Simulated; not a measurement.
# C₂H₅BO: one molecule under many settings

Aim: run C₂H₅BO under a spread of inputs, and see what each costs and gives.

Program: an electronic-structure code, Gaussian basis. Level of theory: the settings change from run to run. These are calculated values, not measurements.

**1. The molecule**

The geometry comes from an earlier relaxation with PBE0-D4 in a triple-zeta def2 set; it is a stationary point, not always the lowest conformer.

SMILES `BCC=O`, 9 atoms, charge 0, spin multiplicity 1.

Atoms are counted from 1 here; the program's logs count them from 0.

Bond lengths: B1–C2 1.556 Å, B1–H5 1.194 Å, B1–H6 1.197 Å, C2–C3 1.493 Å, C2–H7 1.109 Å, C2–H8 1.091 Å, C3–O4 1.200 Å, C3–H9 1.112 Å. Angles: C2–B1–H5 120.3°, C2–B1–H6 120.2°, H5–B1–H6 119.5°, B1–C2–C3 114.3°, B1–C2–H7 99.0°, B1–C2–H8 115.6°, C3–C2–H7 107.2°, C3–C2–H8 111.7°, H7–C2–H8 107.7°, C2–C3–O4 124.5°, C2–C3–H9 114.7°, O4–C3–H9 120.8°.

**2. rPW86-PBE/def2-TZVPD**

Set apart from the defaults: unrestricted orbitals, atoms shaken by 0.03 Å, high accuracy.

File in.yaml:

```yaml
crystal:
  periodic: [false, false, false]
  atoms:
    - {symbol: B, position_ang: [-0.189774, 0.917703, -0.857760]}
    - {symbol: C, position_ang: [0.081776, -0.499865, -0.255704]}
    - {symbol: C, position_ang: [0.016795, -0.576127, 1.225152]}
    - {symbol: O, position_ang: [-0.687408, -1.301856, 1.842060]}
    - {symbol: H, position_ang: [-0.667439, 1.082380, -1.977389]}
    - {symbol: H, position_ang: [0.063115, 1.951939, -0.149922]}
    - {symbol: H, position_ang: [1.136191, -0.625543, -0.632182]}
    - {symbol: H, position_ang: [-0.508730, -1.298581, -0.800625]}
    - {symbol: H, position_ang: [0.770943, 0.096545, 1.686893]}
basis:
  gaussian: {orbitals: def2-TZVPD}
magnetization: {spin_polarized: true, initial_magnetization: 0}
hamiltonian: {xc: {name: rPW86-PBE}}
accuracy: high
output: {forces: true}
```

Run with:

```console
$ dft run in.yaml --threads 2 --pin off --events-out ev --progress --plain --max-ram 4352MiB
```

Output (excerpt; [...] marks lines left out):

```text
Functional definition: rPW86-PBE
  name "rPW86-PBE"
  cite "Murray, Lee & Langreth, J. Chem. Theory Comput. 5, 2754 (2009) doi:10.1021/ct900365q"
  cite "Perdew, Burke & Ernzerhof, Phys. Rev. Lett. 77, 3865 (1996) doi:10.1103/PhysRevLett.77.3865"
  parent pbe
[...]
3250 factors; integrals over basis functions are off by at most 3.9e-9 eV
[...]
mean field -4890.17636743 eV, -179.7106668225 hartree, gradient 8.0e-8 eV, S^2 0.000000; 0 other end points of the search recorded, 0 dependent functions left out
[...]
reference -4890.17638416 eV, -179.7106674372 hartree; 15, 15 occupied and 181, 181 virtual orbitals, 3250 factors
Total energy: -4890.17638416 eV, -179.7106674372 hartree
Atom 0 at    -0.189774     0.917703    -0.857760 Å, force    -0.201586     1.398940     0.457086 eV/Å
Atom 1 at     0.081776    -0.499865    -0.255704 Å, force    -0.552075    -0.509400    -2.025721 eV/Å
Atom 2 at     0.016795    -0.576127     1.225152 Å, force     1.960291     0.881618    -1.230038 eV/Å
Atom 3 at    -0.687408    -1.301856     1.842060 Å, force    -1.582506    -1.285449     1.420841 eV/Å
Atom 4 at    -0.667439     1.082380    -1.977389 Å, force     0.404118    -0.176475     0.624029 eV/Å
Atom 5 at     0.063115     1.951939    -0.149922 Å, force    -0.224218    -1.172524    -0.872607 eV/Å
Atom 6 at     1.136191    -0.625543    -0.632182 Å, force    -0.230215     0.035875     0.435698 eV/Å
Atom 7 at    -0.508730    -1.298581    -0.800625 Å, force     0.455823     0.580593     0.723533 eV/Å
Atom 8 at     0.770943     0.096545     1.686893 Å, force    -0.029630     0.246823     0.467180 eV/Å
Dipole moment:     0.328555     0.161789    -0.371878 e Å
```

Wall time 34 s (2 threads of Arm Neoverse V2, shared host); peak memory 1.2 GiB.

Largest force 2.485 eV/Å, dipole 2.51 D, ⟨S²⟩ 0.000.

**3. rPW86-PBE/cc-pVDZ**

Options: unrestricted orbitals, a point charge of 2.00 e beside it, D3(BJ) dispersion.

File in.yaml:

```yaml
crystal:
  periodic: [false, false, false]
  atoms:
    - {symbol: B, position_ang: [-0.198845, 0.952934, -0.866726]}
    - {symbol: C, position_ang: [0.077893, -0.469316, -0.299687]}
    - {symbol: C, position_ang: [0.047878, -0.552138, 1.190789]}
    - {symbol: O, position_ang: [-0.687933, -1.263077, 1.816989]}
    - {symbol: H, position_ang: [-0.608218, 1.087466, -1.980512]}
    - {symbol: H, position_ang: [0.056744, 1.921950, -0.212528]}
    - {symbol: H, position_ang: [1.136129, -0.578906, -0.613287]}
    - {symbol: H, position_ang: [-0.489494, -1.278863, -0.760881]}
    - {symbol: H, position_ang: [0.754245, 0.133650, 1.708841]}
basis:
  gaussian: {orbitals: cc-pVDZ, point_charges: [{charge: 2.00, position_ang: [4.096, -0.600, 0.797]}]}
magnetization: {spin_polarized: true, initial_magnetization: 0}
hamiltonian: {xc: {name: rPW86-PBE}, dispersion: d3bj}
output: {forces: true}
```

The command is unchanged.

Output (excerpt; [...] marks lines left out):

```text
Functional definition: rPW86-PBE
  name "rPW86-PBE"
  cite "Murray, Lee & Langreth, J. Chem. Theory Comput. 5, 2754 (2009) doi:10.1021/ct900365q"
  cite "Perdew, Burke & Ernzerhof, Phys. Rev. Lett. 77, 3865 (1996) doi:10.1103/PhysRevLett.77.3865"
  parent pbe
[...]
939 factors; their error is unknown
[...]
mean field -4888.27886332 eV, -179.6409348327 hartree, gradient 8.8e-6 eV, S^2 0.000000; 0 other end points of the search recorded, 0 dependent functions left out
[...]
reference -4888.27895037 eV, -179.6409380318 hartree; 15, 15 occupied and 66, 66 virtual orbitals, 939 factors
Total energy: -4888.42159192 eV, -179.6461800119 hartree
Atom 0 at    -0.198845     0.952934    -0.866726 Å, force    -0.307048     0.500950    -0.369694 eV/Å
Atom 1 at     0.077893    -0.469316    -0.299687 Å, force    -0.111055    -0.133406     0.090507 eV/Å
Atom 2 at     0.047878    -0.552138     1.190789 Å, force    -0.238673    -0.286034    -0.476041 eV/Å
Atom 3 at    -0.687933    -1.263077     1.816989 Å, force    -0.555720    -0.571605     0.696138 eV/Å
Atom 4 at    -0.608218     1.087466    -1.980512 Å, force    -0.062902    -0.021027    -0.191674 eV/Å
Atom 5 at     0.056744     1.921950    -0.212528 Å, force     0.168649     0.242780     0.224484 eV/Å
Atom 6 at     1.136129    -0.578906    -0.613287 Å, force     0.707606    -0.032703    -0.210693 eV/Å
Atom 7 at    -0.489494    -1.278863    -0.760881 Å, force    -0.231648    -0.370561    -0.233817 eV/Å
Atom 8 at     0.754245     0.133650     1.708841 Å, force     0.829351     0.666024     0.423776 eV/Å
Dipole moment:    -0.229215     0.168010    -0.400627 e Å
```

It took 4.3 s on 2 threads of Arm Neoverse V2, shared host.

Largest force 1.145 eV/Å, dipole 2.36 D, ⟨S²⟩ 0.000.

**4. SPW92/def2-TZVPD**

Set apart from the defaults: charge -1, multiplicity 2, restricted open-shell orbitals, finite nuclei, relativity set to scalar, the search for lower states set to full.

in.yaml: that of step 3 with these lines changed.

```diff
@@ -13,5 +13,7 @@
 basis:
-  gaussian: {orbitals: cc-pVDZ, point_charges: [{charge: 2.00, position_ang: [4.096, -0.600, 0.797]}]}
-magnetization: {spin_polarized: true, initial_magnetization: 0}
-hamiltonian: {xc: {name: rPW86-PBE}, dispersion: d3bj}
+  gaussian: {orbitals: def2-TZVPD, nuclear_model: gaussian}
+total_charge: -1
+magnetization: {spin_polarized: false, initial_magnetization: 1}
+hamiltonian: {xc: {name: SPW92}, pseudopotentials: {relativity: scalar}}
+scf: {lower_state_search: full}
 output: {forces: true}
```

Same command.

Output (excerpt; [...] marks lines left out):

```text
Functional definition: SPW92
  name "SPW92"
  cite "Dirac, Proc. Camb. Phil. Soc. 26, 376 (1930) doi:10.1017/S0305004100016108"
  cite "Slater, Phys. Rev. 81, 385 (1951) doi:10.1103/PhysRev.81.385"
  cite "Perdew & Wang, Phys. Rev. B 45, 13244 (1992) doi:10.1103/PhysRevB.45.13244"
[...]
952 factors; their error is unknown
[...]
mean field -4839.12156552 eV, -177.8344374585 hartree, gradient 7.5e-6 eV, S^2 0.750000; 17 other end points of the search recorded, 0 dependent functions left out
[...]
reference -4839.12162565 eV, -177.8344396682 hartree; 16, 15 occupied and 180, 181 virtual orbitals, 952 factors
Total energy: -4839.12162565 eV, -177.8344396682 hartree
Relativity: scalar
Atom 0 at    -0.198845     0.952934    -0.866726 Å, force    -0.753179     0.784671     0.204754 eV/Å
Atom 1 at     0.077893    -0.469316    -0.299687 Å, force     0.979740    -0.390939     0.819297 eV/Å
Atom 2 at     0.047878    -0.552138     1.190789 Å, force    -0.012632     0.504655    -2.158438 eV/Å
Atom 3 at    -0.687933    -1.263077     1.816989 Å, force    -0.794520    -0.873960     1.095036 eV/Å
Atom 4 at    -0.608218     1.087466    -1.980512 Å, force    -0.206592     0.003815    -0.464435 eV/Å
Atom 5 at     0.056744     1.921950    -0.212528 Å, force     0.280602     0.379678     0.228127 eV/Å
Atom 6 at     1.136129    -0.578906    -0.613287 Å, force     0.494713    -0.516121     0.094069 eV/Å
Atom 7 at    -0.489494    -1.278863    -0.760881 Å, force    -0.294476    -0.261631     0.009270 eV/Å
Atom 8 at     0.754245     0.133650     1.708841 Å, force     0.306343     0.369832     0.172321 eV/Å
Dipole moment:     0.485834    -0.761811     0.491103 e Å
```

Wall time 14 s (2 threads of Arm Neoverse V2, shared host); peak memory 0.5 GiB.

Largest force 2.217 eV/Å.

**5. B97M-V/ANO-RCC-VTZP**

This run has atoms shaken by 0.15 Å, relativity set to none, the search for lower states set to light.

File in.yaml:

```yaml
crystal:
  periodic: [false, false, false]
  atoms:
    - {symbol: B, position_ang: [-0.135111, 1.079622, -0.988200]}
    - {symbol: C, position_ang: [0.101744, -0.434888, -0.260298]}
    - {symbol: C, position_ang: [0.249468, -0.605745, 1.437294]}
    - {symbol: O, position_ang: [-0.714867, -1.019838, 1.784136]}
    - {symbol: H, position_ang: [-0.752282, 0.997853, -1.700911]}
    - {symbol: H, position_ang: [-0.000271, 1.953872, -0.575942]}
    - {symbol: H, position_ang: [1.375838, -0.542112, -0.704344]}
    - {symbol: H, position_ang: [-0.533241, -1.123063, -0.770487]}
    - {symbol: H, position_ang: [0.964278, 0.119727, 1.603746]}
basis:
  gaussian: {orbitals: ANO-RCC-VTZP}
hamiltonian: {xc: {name: B97M-V}, pseudopotentials: {relativity: none}}
scf: {lower_state_search: light}
output: {forces: true}
```

Launched as before.

Output (excerpt; [...] marks lines left out):

```text
Functional definition: B97M-V
  name "B97M-V"
  cite "Mardirossian & Head-Gordon, J. Chem. Phys. 142, 074111 (2015) doi:10.1063/1.4907719"
  cite "Becke, J. Chem. Phys. 107, 8554 (1997) doi:10.1063/1.475007"
  cite "Vydrov & Van Voorhis, J. Chem. Phys. 133, 244103 (2010) doi:10.1063/1.3521275"
  # Of w^i u^j: cxij and so on, Table III.
[...]
  gx(w, u) = cx00 + cx01*u + cx02*u^2 + (cx10 + cx11*u)*w
  gss(w, u) = css00 + css02*u^2 + css10*w + (css32*w^3 + css42*w^4)*u^2
  gos(w, u) = cos00 + cos01*u + cos03*u^3 + cos10*w + cos32*w^3*u^2
[...]
      + integral(e_c_pw_mod_opposite_spin*gos(b97_w_opposite, b97_u_opposite)) + vv10(b, c)
1197 factors; their error is unknown
[...]
mean field -4874.44247613 eV, -179.1324569819 hartree, gradient 4.3e-5 eV, S^2 0.000000; 0 other end points of the search recorded, 0 dependent functions left out
[...]
WARN: the results are in doubt because the basis set is contracted for relativity, which is off
[...]
Total energy: -4874.44257220 eV, -179.1324605126 hartree
Atom 0 at    -0.135111     1.079622    -0.988200 Å, force     4.363281    -9.113419     6.594892 eV/Å
Atom 1 at     0.101744    -0.434888    -0.260298 Å, force     5.269899     2.485538    -0.828861 eV/Å
Atom 2 at     0.249468    -0.605745     1.437294 Å, force     3.376050     3.969719   -10.498535 eV/Å
Atom 3 at    -0.714867    -1.019838     1.784136 Å, force    -7.375971    -4.386487     6.507790 eV/Å
Atom 4 at    -0.752282     0.997853    -1.700911 Å, force    -6.577451    -0.911016    -8.840553 eV/Å
Atom 5 at    -0.000271     1.953872    -0.575942 Å, force     2.212399     7.793895     3.732961 eV/Å
Atom 6 at     1.375838    -0.542112    -0.704344 Å, force    -3.389814     0.084952     0.786888 eV/Å
Atom 7 at    -0.533241    -1.123063    -0.770487 Å, force    -0.084615    -0.913461     0.017706 eV/Å
Atom 8 at     0.964278     0.119727     1.603746 Å, force     2.206222     0.990278     2.527712 eV/Å
Dipole moment:     0.320292     0.126271    -0.034287 e Å
In doubt: the basis set is contracted for relativity, which is off
```

It took 14 s on 2 threads of Arm Neoverse V2, shared host; peak memory 0.31 GiB.

Largest force 12.066 eV/Å, dipole 1.66 D. The log holds a warning on this run.

**6. BHLYP/pcseg-2**

This run has unrestricted orbitals.

File in.yaml:

```yaml
crystal:
  periodic: [false, false, false]
  atoms:
    - {symbol: B, position_ang: [-0.198845, 0.952934, -0.866726]}
    - {symbol: C, position_ang: [0.077893, -0.469316, -0.299687]}
    - {symbol: C, position_ang: [0.047878, -0.552138, 1.190789]}
    - {symbol: O, position_ang: [-0.687933, -1.263077, 1.816989]}
    - {symbol: H, position_ang: [-0.608218, 1.087466, -1.980512]}
    - {symbol: H, position_ang: [0.056744, 1.921950, -0.212528]}
    - {symbol: H, position_ang: [1.136129, -0.578906, -0.613287]}
    - {symbol: H, position_ang: [-0.489494, -1.278863, -0.760881]}
    - {symbol: H, position_ang: [0.754245, 0.133650, 1.708841]}
basis:
  gaussian: {orbitals: pcseg-2}
magnetization: {spin_polarized: true, initial_magnetization: 0}
hamiltonian: {xc: {name: BHLYP}}
```

Same command.

Output:

```text
Functional definition: BHLYP
  name "BHLYP"
  cite "Becke, J. Chem. Phys. 98, 1372 (1993) doi:10.1063/1.464304"
  cite "Becke, Phys. Rev. A 38, 3098 (1988) doi:10.1103/PhysRevA.38.3098"
  cite "Lee, Yang & Parr, Phys. Rev. B 37, 785 (1988) doi:10.1103/PhysRevB.37.785"
  parameter a = 0.5
  exchange = (1 - a)*b88_x + a*exact_x
  correlation = lyp_c
1009 factors; their error is unknown
mean field evaluation 1: about -4872.2364 eV, gradient 3.4e1 eV
mean field evaluation 2: about -4872.2904 eV, gradient 3.6e1 eV
mean field evaluation 4: about -4876.9264 eV, gradient 1.8e0 eV
mean field evaluation 8: about -4876.9417 eV, gradient 8.6e-2 eV
mean field evaluation 16: about -4876.9692 eV, gradient 8.5e-5 eV
mean field -4876.96924093 eV, -179.2253138757 hartree, gradient 2.4e-5 eV, S^2 0.000000; 0 other end points of the search recorded, 0 dependent functions left out
reference -4876.96942900 eV, -179.2253207872 hartree; 15, 15 occupied and 175, 175 virtual orbitals, 1009 factors
Total energy: -4876.96942900 eV, -179.2253207872 hartree
```

It took 4 s on 2 threads of Arm Neoverse V2, shared host; peak memory 0.41 GiB.

⟨S²⟩ 0.000.

**7. B3LYP/ANO-RCC-VTZP**

in.yaml: that of step 6 with these lines changed.

```diff
@@ -13,4 +13,3 @@
 basis:
-  gaussian: {orbitals: pcseg-2}
-magnetization: {spin_polarized: true, initial_magnetization: 0}
-hamiltonian: {xc: {name: BHLYP}}
+  gaussian: {orbitals: ANO-RCC-VTZP}
+hamiltonian: {xc: {name: B3LYP}}
```

Same command.

Output (excerpt; [...] marks lines left out):

```text
Functional definition: B3LYP
  name "B3LYP"
  cite "Stephens, Devlin, Chabalowski & Frisch, J. Phys. Chem. 98, 11623 (1994) doi:10.1021/j100096a001"
  cite "Becke, Phys. Rev. A 38, 3098 (1988) doi:10.1103/PhysRevA.38.3098"
  cite "Lee, Yang & Parr, Phys. Rev. B 37, 785 (1988) doi:10.1103/PhysRevB.37.785"
  cite "Vosko, Wilk & Nusair, Can. J. Phys. 58, 1200 (1980) doi:10.1139/p80-159"
[...]
1197 factors; their error is unknown
[...]
mean field -4882.72339997 eV, -179.4367753201 hartree, gradient 7.4e-5 eV, S^2 0.000000; 0 other end points of the search recorded, 0 dependent functions left out
reference -4882.72369600 eV, -179.4367861990 hartree; 15, 15 occupied and 175, 175 virtual orbitals, 1197 factors
Total energy: -4882.72369600 eV, -179.4367861990 hartree
Relativity: scalar
```

Wall time 4.2 s (2 threads of Arm Neoverse V2, shared host); peak memory 0.33 GiB.

**8. rPW86-PBE/cc-pVTZ-DK**

Options: the search for lower states set to full.

in.yaml: that of step 7 with these lines changed.

```diff
@@ -13,3 +13,4 @@
 basis:
-  gaussian: {orbitals: ANO-RCC-VTZP}
-hamiltonian: {xc: {name: B3LYP}}
+  gaussian: {orbitals: cc-pVTZ-DK}
+hamiltonian: {xc: {name: rPW86-PBE}}
+scf: {lower_state_search: full}
```

The command is unchanged.

Output:

```text
Functional definition: rPW86-PBE
  name "rPW86-PBE"
  cite "Murray, Lee & Langreth, J. Chem. Theory Comput. 5, 2754 (2009) doi:10.1021/ct900365q"
  cite "Perdew, Burke & Ernzerhof, Phys. Rev. Lett. 77, 3865 (1996) doi:10.1103/PhysRevLett.77.3865"
  parent pbe
  exchange = rpw86_x
  correlation = pbe_c
1010 factors; their error is unknown
mean field evaluation 1: about -4883.4894 eV, gradient 6.6e1 eV
mean field evaluation 2: about -4847.1502 eV, gradient 1.3e2 eV
mean field evaluation 4: about -4892.4730 eV, gradient 8.6e0 eV
mean field evaluation 8: about -4892.7081 eV, gradient 1.3e-1 eV
mean field evaluation 16: about -4892.6793 eV, gradient 3.8e-4 eV
mean field -4892.67934945 eV, -179.8026497152 hartree, gradient 2.4e-5 eV, S^2 0.000000; 1 other end points of the search recorded, 0 dependent functions left out
reference -4892.67945035 eV, -179.8026534231 hartree; 15, 15 occupied and 175, 175 virtual orbitals, 1010 factors
Total energy: -4892.67945035 eV, -179.8026534231 hartree
Relativity: scalar
```

Run time: 4.6 s. Hardware: 2 threads of Arm Neoverse V2, shared host.

**9. wPBEh/6-31G***

in.yaml: that of step 8 with these lines changed.

```diff
@@ -13,4 +13,3 @@
 basis:
-  gaussian: {orbitals: cc-pVTZ-DK}
-hamiltonian: {xc: {name: rPW86-PBE}}
-scf: {lower_state_search: full}
+  gaussian: {orbitals: "6-31G*"}
+hamiltonian: {xc: {name: wPBEh}}
```

Launched as before.

Output (excerpt; [...] marks lines left out):

```text
Functional definition: wPBEh
  name "wPBEh"
  cite "Heyd, Scuseria & Ernzerhof, J. Chem. Phys. 118, 8207 (2003) doi:10.1063/1.1564060"
  cite "Krukau, Vydrov, Izmaylov & Scuseria, J. Chem. Phys. 125, 224106 (2006) doi:10.1063/1.2404663"
  cite "Heyd & Scuseria, J. Chem. Phys. 120, 7274 (2004) doi:10.1063/1.1668634"
  cite "Ernzerhof & Perdew, J. Chem. Phys. 109, 3313 (1998) doi:10.1063/1.476928"
  cite "Perdew, Burke & Ernzerhof, Phys. Rev. Lett. 77, 3865 (1996) doi:10.1103/PhysRevLett.77.3865"
  parent pbe
[...]
861 factors; their error is unknown
96 factors; integrals over basis functions are off by at most 3.3e-7 eV
[...]
mean field -4872.31274503 eV, -179.0541908077 hartree, gradient 5.3e-5 eV, S^2 0.000000; 0 other end points of the search recorded, 0 dependent functions left out
reference -4872.31276662 eV, -179.0541916012 hartree; 15, 15 occupied and 55, 55 virtual orbitals, 861 factors
Total energy: -4872.31276662 eV, -179.0541916012 hartree
```

Run time: 0.9 s. Hardware: 2 threads of Arm Neoverse V2, shared host.

**10. SVWN5/STO-3G**

This run has atoms shaken by 0.03 Å, density fitting with cc-pVTZ-jkfit.

File in.yaml:

```yaml
crystal:
  periodic: [false, false, false]
  atoms:
    - {symbol: B, position_ang: [-0.146786, 0.973313, -0.808554]}
    - {symbol: C, position_ang: [0.021270, -0.466772, -0.243371]}
    - {symbol: C, position_ang: [0.027771, -0.568854, 1.170191]}
    - {symbol: O, position_ang: [-0.701585, -1.252768, 1.853379]}
    - {symbol: H, position_ang: [-0.648801, 1.096889, -1.989187]}
    - {symbol: H, position_ang: [0.083776, 1.935276, -0.203287]}
    - {symbol: H, position_ang: [1.139095, -0.535907, -0.606888]}
    - {symbol: H, position_ang: [-0.471576, -1.283457, -0.683476]}
    - {symbol: H, position_ang: [0.739969, 0.118143, 1.750391]}
basis:
  gaussian: {orbitals: STO-3G, fitting: {mean_field: cc-pVTZ-jkfit}}
hamiltonian: {xc: {name: SVWN5}}
```

Launched as before.

Output:

```text
Functional definition: SVWN5
  name "SVWN5"
  cite "Dirac, Proc. Camb. Phil. Soc. 26, 376 (1930) doi:10.1017/S0305004100016108"
  cite "Slater, Phys. Rev. 81, 385 (1951) doi:10.1103/PhysRev.81.385"
  cite "Vosko, Wilk & Nusair, Can. J. Phys. 58, 1200 (1980) doi:10.1139/p80-159"
  exchange = slater_x
  correlation = vwn5_c
466 factors; integrals over basis functions are off by at most 8.3e-4 eV
mean field evaluation 1: about -4769.4252 eV, gradient 2.1e1 eV
mean field evaluation 2: about -4699.9899 eV, gradient 1.2e2 eV
mean field evaluation 4: about -4770.7318 eV, gradient 2.5e0 eV
mean field evaluation 8: about -4770.7626 eV, gradient 9.4e-2 eV
mean field -4770.76263065 eV, -175.3222929374 hartree, gradient 1.7e-5 eV, S^2 0.000000; 0 other end points of the search recorded, 0 dependent functions left out
reference -4770.76264769 eV, -175.3222935634 hartree; 15, 15 occupied and 10, 10 virtual orbitals, 466 factors
Total energy: -4770.76264769 eV, -175.3222935634 hartree
```

Wall time 0.25 s (2 threads of Arm Neoverse V2, shared host).

**11. The runs in one table**

```tsv
level	charge	multiplicity	geometry	functions	energy (eV)	time
rPW86-PBE/def2-TZVPD	0	1	shaken	196	-4890.176	34 s
rPW86-PBE/cc-pVDZ	0	1	relaxed, point charge	81	-4888.422	4.3 s
SPW92/def2-TZVPD	-1	2	relaxed	196	-4839.122	14 s
B97M-V/ANO-RCC-VTZP	0	1	shaken	190	-4874.443	14 s
BHLYP/pcseg-2	0	1	relaxed	190	-4876.969	4 s
B3LYP/ANO-RCC-VTZP	0	1	relaxed	190	-4882.724	4.2 s
rPW86-PBE/cc-pVTZ-DK	0	1	relaxed	190	-4892.679	4.6 s
wPBEh/6-31G*	0	1	relaxed	70	-4872.313	0.9 s
SVWN5/STO-3G	0	1	shaken	25	-4770.763	0.25 s
```

**12. Results**

| quantity | value |
| --- | --- |
| runs | 9 |
| quickest | SVWN5/STO-3G, 0.25 s |
| slowest | rPW86-PBE/def2-TZVPD, 34 s |
| spread of total energies, same state and geometry | 20.4 eV |

In words: rPW86-PBE/def2-TZVPD took 136 times as long as SVWN5/STO-3G. The jobs differ in tasks and options as well as level. 
